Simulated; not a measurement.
# CoMo (P-6m2): a series of runs

One crystal, CoMo, is run at these levels: PBEsol; tasks: single point.

All numbers are computed with an electronic-structure code; they aren't measurements. Logs are shortened: lines on timing, memory, paths and dates and some standing lists are left out, and cuts for length are marked.

## 1. The structure

The structure is hexagonal, space group P-6m2 (No. 187). The conventional cell has a = 2.695 Å, b = 2.695 Å, c = 4.184 Å, α = 90.00°, β = 90.00°, γ = 120.00°. Around Mo (site symmetry -6m2) lie 6 Co at 2.61 Å and 6 Mo at 2.69 Å. Co (site symmetry -6m2) is surrounded by 6 Mo at 2.61 Å and 6 Co at 2.69 Å.

The cell comes from a database or a generator and needn't be the stable form of this composition.

## 2. Single point, PBEsol, collinear spin, ferromagnetic start

Contents of input.yaml:

```yaml
crystal:
  lattice:
    - [2.6949279053, 0.0, 0.0]
    - [-1.3474639526, 2.3338760273, 0.0]
    - [0.0, 0.0, 4.183618]
  atoms:
    - { symbol: Mo, position: [0.3333333333, 0.6666666667, 0.0], spin: 1.0 }
    - { symbol: Co, position: [0.6666666667, 0.3333333333, 0.5], spin: 2.0 }
kpoints:
  mp_grid: { grid: [11, 11, 7] }
scf:
  occupations: { method: fermi_dirac, width: 0.05 }
hamiltonian:
  xc: pbesol
  pseudopotentials: { kind: all_electron, lapw: { basis_error: 0.001 } }
magnetization:
  spin_polarized: true
output:
  forces: true
  stress: true
  eigenvalues: true
```

Potentials or basis: all-electron LAPW, scalar-relativistic.

On the command line:

```bash
$ dft run input.yaml --threads 2 --pin off --max-ram 6144MiB --backend cpu --events-out ev --progress --plain --runs-dir out
```

What it wrote:

```text
Warning: RAYON_NUM_THREADS=2 ignored (pool sized by the plan → 2); use --threads N
LAPW: plane waves up to 8.518 Å⁻¹, error target 1.0e-3 eV per atom; small_component_spin mean_spin; Co in spheres of 1.304 Å, 17 of its electrons in bands, Dirac shells []; Mo in spheres of 1.303 Å, 30 of its electrons in bands, Dirac shells [] (how accurate: hamiltonian.pseudopotentials.lapw.basis_error, Limitations)
Engine: dft, aarch64-unknown-linux-gnu
Pseudopotentials: kind: all_electron
Pseudopotential: Mo, LAPW, valence charge 30, lapw/all_electron/scalar/gaussian/Mo, Koelling and Harmon's equation, gaussian nucleus
Pseudopotential: Co, LAPW, valence charge 17, lapw/all_electron/scalar/gaussian/Co, Koelling and Harmon's equation, gaussian nucleus
Functional definition: PBEsol
  exchange = pbesol_x
  correlation = pbesol_c
Crystal: 2 atoms, lattice volume = 26.313 Å³
Basis set: ecut = 276.4335962234635 eV, 287 PW (Γ), exchange–correlation at level 2
Bands: 30, of which v1, the nominal top of the filled ones, is band 24 counted from 1 (23 counted from 0)
Symmetry: 12 space group operations
Space group: P-6m2 (ITA 187), of the structure as read, at distance tolerance 3.0e-5 Å
Magnetic group: BNS 187.209 (UNI 1439), of the structure as read, at distance tolerance 3.0e-5 Å
k-points: 64 of 847 (time reversal used)
Non-local potential: Mo, projectors of the file, none
Non-local potential: Co, projectors of the file, none
Initial density: superposition of atomic densities (chi_scale 0.1, normalization cell)
Starting moments: Σ|m| = 3 μB on 2 of 2 sites
Initial wavefunctions: plane waves of lowest kinetic energy (no species holds an atomic orbital)
Functional: x = pbesol(κ = 0.804, μ = 0.12345679012345678), c = pbesol(β = 0.046)
iter 1 solved again at ethr=3.12e-3 eV; its pass at ethr=1.00e-1 eV (dr2=1.47e0 eV) is discarded
SCF iter   1: F=—  HF=-148002.975408 eV  |F-HF|=—  |Δ(HF+E_count)|=         —  Δρ=5.53e-2 (↑5.24e-2 ↓5.53e-2)  dr2=1.47e0  dr2_m=5.00e-1  M=0.863 μB ∫|m|=0.894 μB  β_m=0.30  ethr=3.12e-3  ⟨swp⟩=2.0  Hψ=24640  notcnv=0
Mixer restart at iter 1: flushing history
preconditioner: auto → Kerker (q_TF=auto, 3.005 Å⁻¹)  [metal: Δε(μ)=0.003 eV  Ē_g=8.170 eV  σ=0.050 eV  W_gap=0.01  n_scr=10 (ndim 8)  ℏωp=28.0 eV  f_vac=0.000  D(μ)=2.24/eV (n_scr^D=22)]
spin=Collinear: Kerker preconditioning applied to the charge; magnetization (m = ρ↑ − ρ↓) channel mixes plain (no charge-response kernel on spin).
SCF iter   2: F=—  HF=-148003.149833 eV  |F-HF|=—  |Δ(HF+E_count)|=   1.74e-1  Δρ=3.85e-2 (↑3.82e-2 ↓3.85e-2)  dr2=5.01e-1  dr2_m=2.77e-1  M=0.751 μB ∫|m|=0.812 μB  β_m=0.60  ethr=3.12e-3  ⟨swp⟩=2.0  Hψ=11403  notcnv=0
SCF iter   3: F=—  HF=-148003.527181 eV  |F-HF|=—  |Δ(HF+E_count)|=   3.77e-1  Δρ=2.16e-2 (↑1.43e-2 ↓2.16e-2)  dr2=7.36e-1  dr2_m=1.57e-2  M=0.516 μB ∫|m|=0.647 μB  β_m=0.51  ethr=1.07e-3  ⟨swp⟩=2.1  Hψ=11365  notcnv=0
iter 4 solved again at ethr=1.98e-5 eV; its pass at ethr=1.07e-3 eV (dr2=9.31e-3 eV) is discarded
SCF iter   4: F=—  HF=-148003.371170 eV  |F-HF|=—  |Δ(HF+E_count)|=   1.56e-1  Δρ=4.08e-3 (↑4.08e-3 ↓3.42e-3)  dr2=9.32e-3  dr2_m=1.72e-4  M=0.517 μB ∫|m|=0.687 μB  β_m=0.47  ethr=1.98e-5  ⟨swp⟩=2.0  Hψ=18693  notcnv=0
SCF iter   5: F=—  HF=-148003.362563 eV  |F-HF|=—  |Δ(HF+E_count)|=         —  Δρ=3.02e-3 (↑2.55e-3 ↓3.02e-3)  dr2=1.52e-2  dr2_m=1.70e-4  M=0.509 μB ∫|m|=0.675 μB  β_m=0.73  ethr=1.98e-5  ⟨swp⟩=2.7  Hψ=11346  notcnv=0
the basis was enlarged: its passes take 885.6 KiB over the memory plan, 2 of 2 planned eigensolver slots
SCF iter   6: F=—  HF=-148003.364240 eV  |F-HF|=—  |Δ(HF+E_count)|=   1.68e-3  Δρ=1.73e-3 (↑1.56e-3 ↓1.73e-3)  dr2=7.88e-3  dr2_m=9.61e-6  M=0.517 μB ∫|m|=0.673 μB  β_m=0.78  ethr=1.98e-5  ⟨swp⟩=2.0  Hψ=10808  notcnv=0
SCF iter   7: F=—  HF=-148003.363630 eV  |F-HF|=—  |Δ(HF+E_count)|=   6.10e-4  Δρ=2.72e-4 (↑2.48e-4 ↓2.72e-4)  dr2=1.97e-4  dr2_m=1.79e-6  M=0.518 μB ∫|m|=0.673 μB  β_m=0.79  ethr=1.68e-5  ⟨swp⟩=2.0  Hψ=10446  notcnv=0
SCF iter   8: F=—  HF=-148003.363593 eV  |F-HF|=—  |Δ(HF+E_count)|=   3.67e-5  Δρ=1.07e-4 (↑1.01e-4 ↓1.07e-4)  dr2=1.47e-5  dr2_m=1.28e-7  M=0.518 μB ∫|m|=0.674 μB  β_m=0.89  ethr=4.19e-7  ⟨swp⟩=2.0  Hψ=11019  notcnv=0
SCF iter   9: F=—  HF=-148003.363593 eV  |F-HF|=—  |Δ(HF+E_count)|=   6.35e-7  Δρ=4.46e-5 (↑2.84e-5 ↓4.46e-5)  dr2=7.91e-7  dr2_m=1.94e-7  M=0.518 μB ∫|m|=0.675 μB  β_m=0.95  ethr=3.13e-8  ⟨swp⟩=2.0  Hψ=11018  notcnv=0
SCF iter  10: F=—  HF=-148003.363593 eV  |F-HF|=—  |Δ(HF+E_count)|=   3.06e-8  Δρ=2.04e-5 (↑1.27e-5 ↓2.04e-5)  dr2=9.54e-8  dr2_m=5.37e-8  M=0.519 μB ∫|m|=0.676 μB  β_m=0.97  ethr=1.68e-9  ⟨swp⟩=2.0  Hψ=11020  notcnv=0
SCF iter  11: F=—  HF=-148003.363593 eV  |F-HF|=—  |Δ(HF+E_count)|=   1.77e-8  Δρ=8.92e-6 (↑7.91e-6 ↓8.92e-6)  dr2=9.77e-9  dr2_m=1.57e-8  M=0.519 μB ∫|m|=0.676 μB  β_m=0.91  ethr=2.03e-10  ⟨swp⟩=2.0  Hψ=11025  notcnv=0
SCF iter  12: F=—  HF=-148003.363593 eV  |F-HF|=—  |Δ(HF+E_count)|=   1.55e-8  Δρ=2.27e-6 (↑1.63e-6 ↓2.27e-6)  dr2=8.68e-9  dr2_m=9.96e-11  M=0.519 μB ∫|m|=0.677 μB  β_m=0.95  ethr=2.08e-11  ⟨swp⟩=2.5  Hψ=11280  notcnv=0
SCF iter  13: F=-148003.363593 eV  HF=-148003.363593 eV  |F-HF|=1.05e-9  |Δ(HF+E_count)|=   1.78e-9  Δρ=7.65e-7 (↑7.65e-7 ↓6.43e-7)  dr2=6.18e-10  dr2_m=4.45e-12  M=0.519 μB ∫|m|=0.677 μB  ethr=1.85e-11  ⟨swp⟩=2.0  Hψ=11019  notcnv=0
SCF 1 converged in 13 iterations: F = -148003.363593 eV  dr2 = 6.18e-10
SCF converged after 13 iterations
Magnetization: 0.5191 μB (23.7596 up, 23.2404 down)
Absolute magnetization: 0.6768 μB (∫|ρ↑−ρ↓|)
Spin contamination: 0.0250 ħ² per cell (⟨S²⟩ above its minimum at these occupations)
Per-site moments (μB) at R_I (Å): [(-0.04509960730722895, 1.3033472701845459), (0.5908208691688817, 1.303670853034056)]
Free energy (F): -148003.363593 eV
Harris-Foulkes:  -148003.363593 eV  (|F-HF|=1.05e-9)
Internal energy: -148003.346576 eV  (E = F + TS)
E sigma→0 (E₀):  -148003.355084 eV
Entropy (-TS):   -0.017017 eV (-8.508 meV/atom)
Fermi energy:    21.385145 eV
--- Per-component energies (eV) ---
  E_band       = -4320.303904
  E_kinetic    = 152547.853617
  E_xc         = -4902.205130
  E_electrostatic = -295648.995063  (all electrons and nuclei)
  E_smearing   = -0.017017  (= −TS)
  E_closure    = 0.000000  (closes the sum)
  E_atoms      = -147982.992145  (free atoms, spherical and without spin; not in F)
  Σ components = -148003.363593   (vs F -148003.363593, Δ=0.00e0)
  Basis errors (estimates in eV, not in F): energy 2.4e-4 per atom: plane waves 2.0e-4 (1.0e-4 summed), levels above the bands 2.8e-99, relativity 8.1e-9, radial functions 3.9e-5, core shells 6.3e-7; eigenvalues (radial functions only) 1.6e-6; not estimated: angular momenta, meshes, grids; target (lapw.basis_error) 1.0e-3; muffin-tin radii Co 1.304 Å, Mo 1.303 Å
--- Forces (eV/Å), atoms counted from 1 ---
  atom   1  Mo    -0.00000000    -0.00000000     0.00000000
  atom   2  Co     0.00000000     0.00000000     0.00000000
  max |Σ_I F_I| component: 1.04e-17 eV/Å
--- Stress (GPa, compression-positive) ---
       -7.574527       0.000000       0.000000
        0.000000      -7.574527       0.000000
        0.000000       0.000000      -5.638046
  P = ⅓ Tr σ = -6.9290 GPa (-69.290 kbar)
--- Band table (eV; the first three rows and the last of 128) ---
  k-point 0 ↑: bands = ["-353.7481", "-353.7285", "-353.7285", "-195.9072", "-195.9072", "-195.8971", "-195.8848", "-195.8848", "-73.4941", "-39.3516", "-36.9002", "-36.8615", "-36.8615", "-13.5029", "-12.5893", "-12.5893", "13.5998", "16.5303", "19.6117", "19.6117", "19.9727", "20.2088", "20.2088", "20.9122", "20.9122", "22.7808", "24.2718", "24.2718", "31.6027", "35.6446"]
  k-point 1 ↑: bands = ["-353.7481", "-353.7285", "-353.7285", "-195.9072", "-195.9072", "-195.8971", "-195.8848", "-195.8848", "-73.4941", "-39.3536", "-36.8975", "-36.8615", "-36.8615", "-13.5090", "-12.5893", "-12.5893", "13.8345", "16.5599", "19.5572", "19.5572", "19.8741", "20.1158", "20.1158", "21.0841", "21.0841", "22.1574", "24.2722", "24.2722", "32.3168", "35.5729"]
  k-point 2 ↑: bands = ["-353.7481", "-353.7285", "-353.7285", "-195.9072", "-195.9072", "-195.8971", "-195.8848", "-195.8848", "-73.4941", "-39.3580", "-36.8914", "-36.8614", "-36.8614", "-13.5227", "-12.5894", "-12.5894", "14.4953", "16.5617", "19.4833", "19.4833", "19.6255", "19.9188", "19.9188", "20.9020", "21.4266", "21.4266", "24.2545", "24.2545", "33.7062", "35.4747"]
  k-point 63 ↓: bands = ["-353.7520", "-353.7324", "-353.7324", "-195.9123", "-195.9123", "-195.9027", "-195.8899", "-195.8899", "-72.7738", "-39.0826", "-36.3994", "-36.1566", "-36.1354", "-13.8382", "-13.5408", "-13.2713", "17.4334", "18.4292", "18.5620", "19.0314", "19.8123", "19.9631", "21.3343", "21.5157", "22.2550", "23.9622", "26.6574", "29.7863", "30.8038", "32.5851"]
```

Run time: 42 s. Hardware: 2 threads of Arm Neoverse V1, shared host; peak memory 0.55 GiB.

Results:

- Free energy: -148003.3636 eV
- Pressure: -6.9 GPa
- Band gap on the k mesh: none (metal or under the smearing width)
- Net moment: 0.52 μB per cell
- Absolute moment: 0.68 μB per cell
- Site moments: Mo -0.05; Co +0.59 μB

[end of part 1 of 2]
